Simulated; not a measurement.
# C2HCl2FSi (singlet): geometry optimisation

Aim: relax a generated start of C2HCl2FSi (singlet) and see which bonds hold.

The runs use an electronic-structure code, Gaussian basis; RKS PBE0/def2-SVP.

### Step 1. The system as given

7 atoms, charge 0, spin multiplicity 1.

Atoms are counted from 1 here; the program's logs count them from 0.

Bond lengths: C1–C2 1.258 Å, C1–H7 1.037 Å, C2–Si3 1.896 Å, Si3–F4 1.544 Å, Si3–Cl5 2.054 Å, Si3–Cl6 2.038 Å. Angles: C2–C1–H7 175.9°, C1–C2–Si3 178.4°, C2–Si3–F4 107.4°, C2–Si3–Cl5 109.3°, C2–Si3–Cl6 109.7°, F4–Si3–Cl5 109.8°, F4–Si3–Cl6 114.1°, Cl5–Si3–Cl6 106.6°.

Coordinates:

```mol
C2HCl2FSi
  3D, bonds by distance, orders not assigned

  7  6  0  0  0  0  0  0  0  0999 V2000
    1.6475   -0.4792    1.2153 C   0  0
    0.6464   -0.2292    0.4952 C   0  0
   -0.8546    0.1004   -0.6152 Si  0  0
   -1.4811   -1.2674   -0.9634 F   0  0
   -0.2340    1.0390   -2.3330 Cl  0  0
   -2.1310    1.3848    0.3203 Cl  0  0
    2.4681   -0.6164    1.8351 H   0  0
  1  2  8  0
  1  7  8  0
  2  3  8  0
  3  4  8  0
  3  5  8  0
  3  6  8  0
M  END
```

The start is a generated structure. Sticks and bond lists go by distance. 

### Step 2. Relaxation

The input, in.yaml:

```yaml
crystal:
  periodic: [false, false, false]
  atoms:
    - {symbol: C, position_ang: [1.647500, -0.479200, 1.215300]}
    - {symbol: C, position_ang: [0.646400, -0.229200, 0.495200]}
    - {symbol: Si, position_ang: [-0.854600, 0.100400, -0.615200]}
    - {symbol: F, position_ang: [-1.481100, -1.267400, -0.963400]}
    - {symbol: Cl, position_ang: [-0.234000, 1.039000, -2.333000]}
    - {symbol: Cl, position_ang: [-2.131000, 1.384800, 0.320300]}
    - {symbol: H, position_ang: [2.468100, -0.616400, 1.835100]}
basis:
  gaussian: {orbitals: def2-SVP}
hamiltonian: {xc: pbe0}
relax: {f_tol: 0.01, max_steps: 150}
```

Started as:

```console
$ dft run in.yaml --threads 1 --pin off --events-out ev --progress --plain --max-ram 16896MiB --backend cuda --devices 0, --max-vram 18GiB
```

Standard output:

```text
Functional definition: PBE0
  name "PBE0"
  cite "Adamo & Barone, J. Chem. Phys. 110, 6158 (1999) doi:10.1063/1.478522"
  cite "Perdew, Burke & Ernzerhof, Phys. Rev. Lett. 77, 3865 (1996) doi:10.1103/PhysRevLett.77.3865"
  parent pbe
  parameter a = 0.25
  parameter kappa = 0.804
  parameter beta = 0.06672455060314922
  exchange = (1 - a)*pbe_x(kappa = kappa, mu = beta*pi^2/3) + a*exact_x
  correlation = pbe_c(beta = beta)
1035 factors; integrals over basis functions are off by at most 2.7e-4 eV
mean field evaluation 1: about -37697.7493 eV, gradient 4.1e1 eV
mean field evaluation 2: about -37695.8803 eV, gradient 5.3e1 eV
mean field evaluation 4: about -37701.6781 eV, gradient 4.5e0 eV
mean field evaluation 8: about -37701.7424 eV, gradient 3.6e-2 eV
mean field evaluation 16: about -37701.7424 eV, gradient 3.2e-5 eV
mean field -37701.74243608 eV, -1385.5134793672 hartree, gradient 3.2e-5 eV, S^2 0.000000; 0 other end points of the search recorded, 0 dependent functions left out
the calculation of the forces begins
reference -37701.74245870 eV, -1385.5134801985 hartree; 35, 35 occupied and 66, 66 virtual orbitals, 1035 factors
relax step   1: F+E_penalty+E_count = -37701.74243608 eV  Δ(F+E_penalty+E_count) = +0.000e0 eV  max|allowed force component| = 4.639e0 eV/Å  Δτ_max = 0.0000 Å  (27 SCF iters, accepted)
these checks for a lower state are left out or cut short: starts, cluster_reference, orbital_swaps, neighbouring_geometries, increment
1035 factors; integrals over basis functions are off by at most 2.6e-4 eV
mean field -37702.01894800 eV, -1385.5236409925 hartree, gradient 2.2e-5 eV, S^2 0.000000; 0 other end points of the search recorded, 0 dependent functions left out
the calculation of the forces begins
reference -37702.01897052 eV, -1385.5236418202 hartree; 35, 35 occupied and 66, 66 virtual orbitals, 1035 factors
relax step   2: F+E_penalty+E_count = -37702.01894800 eV  Δ(F+E_penalty+E_count) = -2.765e-1 eV  max|allowed force component| = 1.329e0 eV/Å  Δτ_max = 0.0840 Å  (32 SCF iters, accepted)
these checks for a lower state are left out or cut short: starts, cluster_reference, orbital_swaps, neighbouring_geometries, increment
1035 factors; integrals over basis functions are off by at most 2.7e-4 eV
mean field -37702.06135513 eV, -1385.5251994259 hartree, gradient 1.6e-5 eV, S^2 0.000000; 0 other end points of the search recorded, 0 dependent functions left out
the calculation of the forces begins
reference -37702.06137748 eV, -1385.5252002473 hartree; 35, 35 occupied and 66, 66 virtual orbitals, 1035 factors
relax step   3: F+E_penalty+E_count = -37702.06135513 eV  Δ(F+E_penalty+E_count) = -4.241e-2 eV  max|allowed force component| = 2.428e-1 eV/Å  Δτ_max = 0.0302 Å  (32 SCF iters, accepted)
these checks for a lower state are left out or cut short: starts, cluster_reference, orbital_swaps, neighbouring_geometries, increment
1035 factors; integrals over basis functions are off by at most 2.8e-4 eV
mean field evaluation 32: about -37702.0444 eV, gradient 2.8e-3 eV
mean field -37702.06382302 eV, -1385.5252901194 hartree, gradient 1.6e-5 eV, S^2 0.000000; 0 other end points of the search recorded, 0 dependent functions left out
the calculation of the forces begins
reference -37702.06384538 eV, -1385.5252909410 hartree; 35, 35 occupied and 66, 66 virtual orbitals, 1035 factors
relax step   4: F+E_penalty+E_count = -37702.06382302 eV  Δ(F+E_penalty+E_count) = -2.468e-3 eV  max|allowed force component| = 1.258e-1 eV/Å  Δτ_max = 0.0156 Å  (33 SCF iters, accepted)
these checks for a lower state are left out or cut short: starts, cluster_reference, orbital_swaps, neighbouring_geometries, increment
1035 factors; integrals over basis functions are off by at most 2.8e-4 eV
mean field -37702.06509397 eV, -1385.5253368257 hartree, gradient 1.6e-5 eV, S^2 0.000000; 0 other end points of the search recorded, 0 dependent functions left out
the calculation of the forces begins
reference -37702.06511629 eV, -1385.5253376462 hartree; 35, 35 occupied and 66, 66 virtual orbitals, 1035 factors
relax step   5: F+E_penalty+E_count = -37702.06509397 eV  Δ(F+E_penalty+E_count) = -1.271e-3 eV  max|allowed force component| = 4.654e-2 eV/Å  Δτ_max = 0.0192 Å  (32 SCF iters, accepted)
these checks for a lower state are left out or cut short: starts, cluster_reference, orbital_swaps, neighbouring_geometries, increment
1035 factors; integrals over basis functions are off by at most 2.8e-4 eV
mean field -37702.06548177 eV, -1385.5253510773 hartree, gradient 1.6e-5 eV, S^2 0.000000; 0 other end points of the search recorded, 0 dependent functions left out
the calculation of the forces begins
reference -37702.06550410 eV, -1385.5253518978 hartree; 35, 35 occupied and 66, 66 virtual orbitals, 1035 factors
relax step   6: F+E_penalty+E_count = -37702.06548177 eV  Δ(F+E_penalty+E_count) = -3.878e-4 eV  max|allowed force component| = 3.775e-3 eV/Å  Δτ_max = 0.0103 Å  (32 SCF iters, accepted)
1035 factors; integrals over basis functions are off by at most 2.8e-4 eV
mean field evaluation 64: about -37702.0655 eV, gradient 4.6e-3 eV
mean field -37702.06548177 eV, -1385.5253510773 hartree, gradient 1.6e-5 eV, S^2 0.000000; 1 other end points of the search recorded, 0 dependent functions left out
the calculation of the forces begins
reference -37702.06550410 eV, -1385.5253518978 hartree; 35, 35 occupied and 66, 66 virtual orbitals, 1035 factors
Total energy: -37702.06550410 eV, -1385.5253518978 hartree
Atom 0 at     1.595769    -0.431444     1.185155 Å, force     0.001912    -0.001976     0.000830 eV/Å
Atom 1 at     0.638205    -0.208823     0.470322 Å, force    -0.003775     0.002388    -0.002323 eV/Å
Atom 2 at    -0.782579     0.130594    -0.592062 Å, force    -0.001580    -0.000940    -0.001849 eV/Å
Atom 3 at    -1.519540    -1.250391    -0.956378 Å, force    -0.000087     0.000535     0.000539 eV/Å
Atom 4 at    -0.187698     0.998837    -2.333131 Å, force    -0.000112     0.000336     0.000900 eV/Å
Atom 5 at    -2.126691     1.322834     0.362396 Å, force     0.001502    -0.000656    -0.000274 eV/Å
Atom 6 at     2.443833    -0.629608     1.817997 Å, force     0.002140     0.000314     0.002178 eV/Å
Dipole moment:     0.388299     0.005728     0.278555 e Å
```

It took 14 s on 1 × NVIDIA H100 80GB HBM3 with 1 thread of AMD EPYC 7R13 (Zen 3), shared host; peak host memory 0.83 GiB.

Step by step:

| step | energy from step 1 (eV) | largest force component (eV/Å) |
| --- | --- | --- |
| 1 | 0.0000 | 4.6393 |
| 2 | -0.2765 | 1.3288 |
| 3 | -0.3189 | 0.2428 |
| 4 | -0.3214 | 0.1258 |
| 5 | -0.3227 | 0.0465 |
| 6 | -0.3230 | 0.0038 |

Bonds that changed most:

| bond | before (Å) | after (Å) | change (Å) |
| --- | --- | --- | --- |
| C2–Si3 | 1.896 | 1.806 | -0.090 |
| Si3–F4 | 1.544 | 1.607 | +0.063 |
| C1–C2 | 1.258 | 1.216 | -0.043 |
| C1–H7 | 1.037 | 1.077 | +0.039 |
| Si3–Cl5 | 2.054 | 2.034 | -0.019 |
| Si3–Cl6 | 2.038 | 2.034 | -0.004 |

Mulliken charges at the end point, from the report:

| atom | value (e) |
| --- | --- |
| C1 | -0.18 |
| C2 | -0.04 |
| Si3 | 0.87 |
| F4 | -0.30 |
| Cl5 | -0.21 |
| Cl6 | -0.21 |
| H7 | 0.07 |

At the end: Bond lengths: C1–C2 1.216 Å, C1–H7 1.077 Å, C2–Si3 1.806 Å, Si3–F4 1.607 Å, Si3–Cl5 2.034 Å, Si3–Cl6 2.034 Å. Angles: C2–C1–H7 179.9°, C1–C2–Si3 179.7°, C2–Si3–F4 109.4°, C2–Si3–Cl5 110.7°, C2–Si3–Cl6 110.7°, F4–Si3–Cl5 107.9°, F4–Si3–Cl6 107.9°, Cl5–Si3–Cl6 110.2°.

### Step 3. Results

| quantity | value |
| --- | --- |
| steps | 6 |
| energy gained | 0.323 eV |
| shift from the start (rms) | 0.061 Å |
| total energy | -37702.0655 eV |
| dipole moment | 2.30 D |

In words: The bonds of the start are those of the end. C2–Si3 went from 1.896 to 1.806 Å. No vibrations were run, so this is a stationary point, not a proven minimum, and this spin need not be the ground state's.
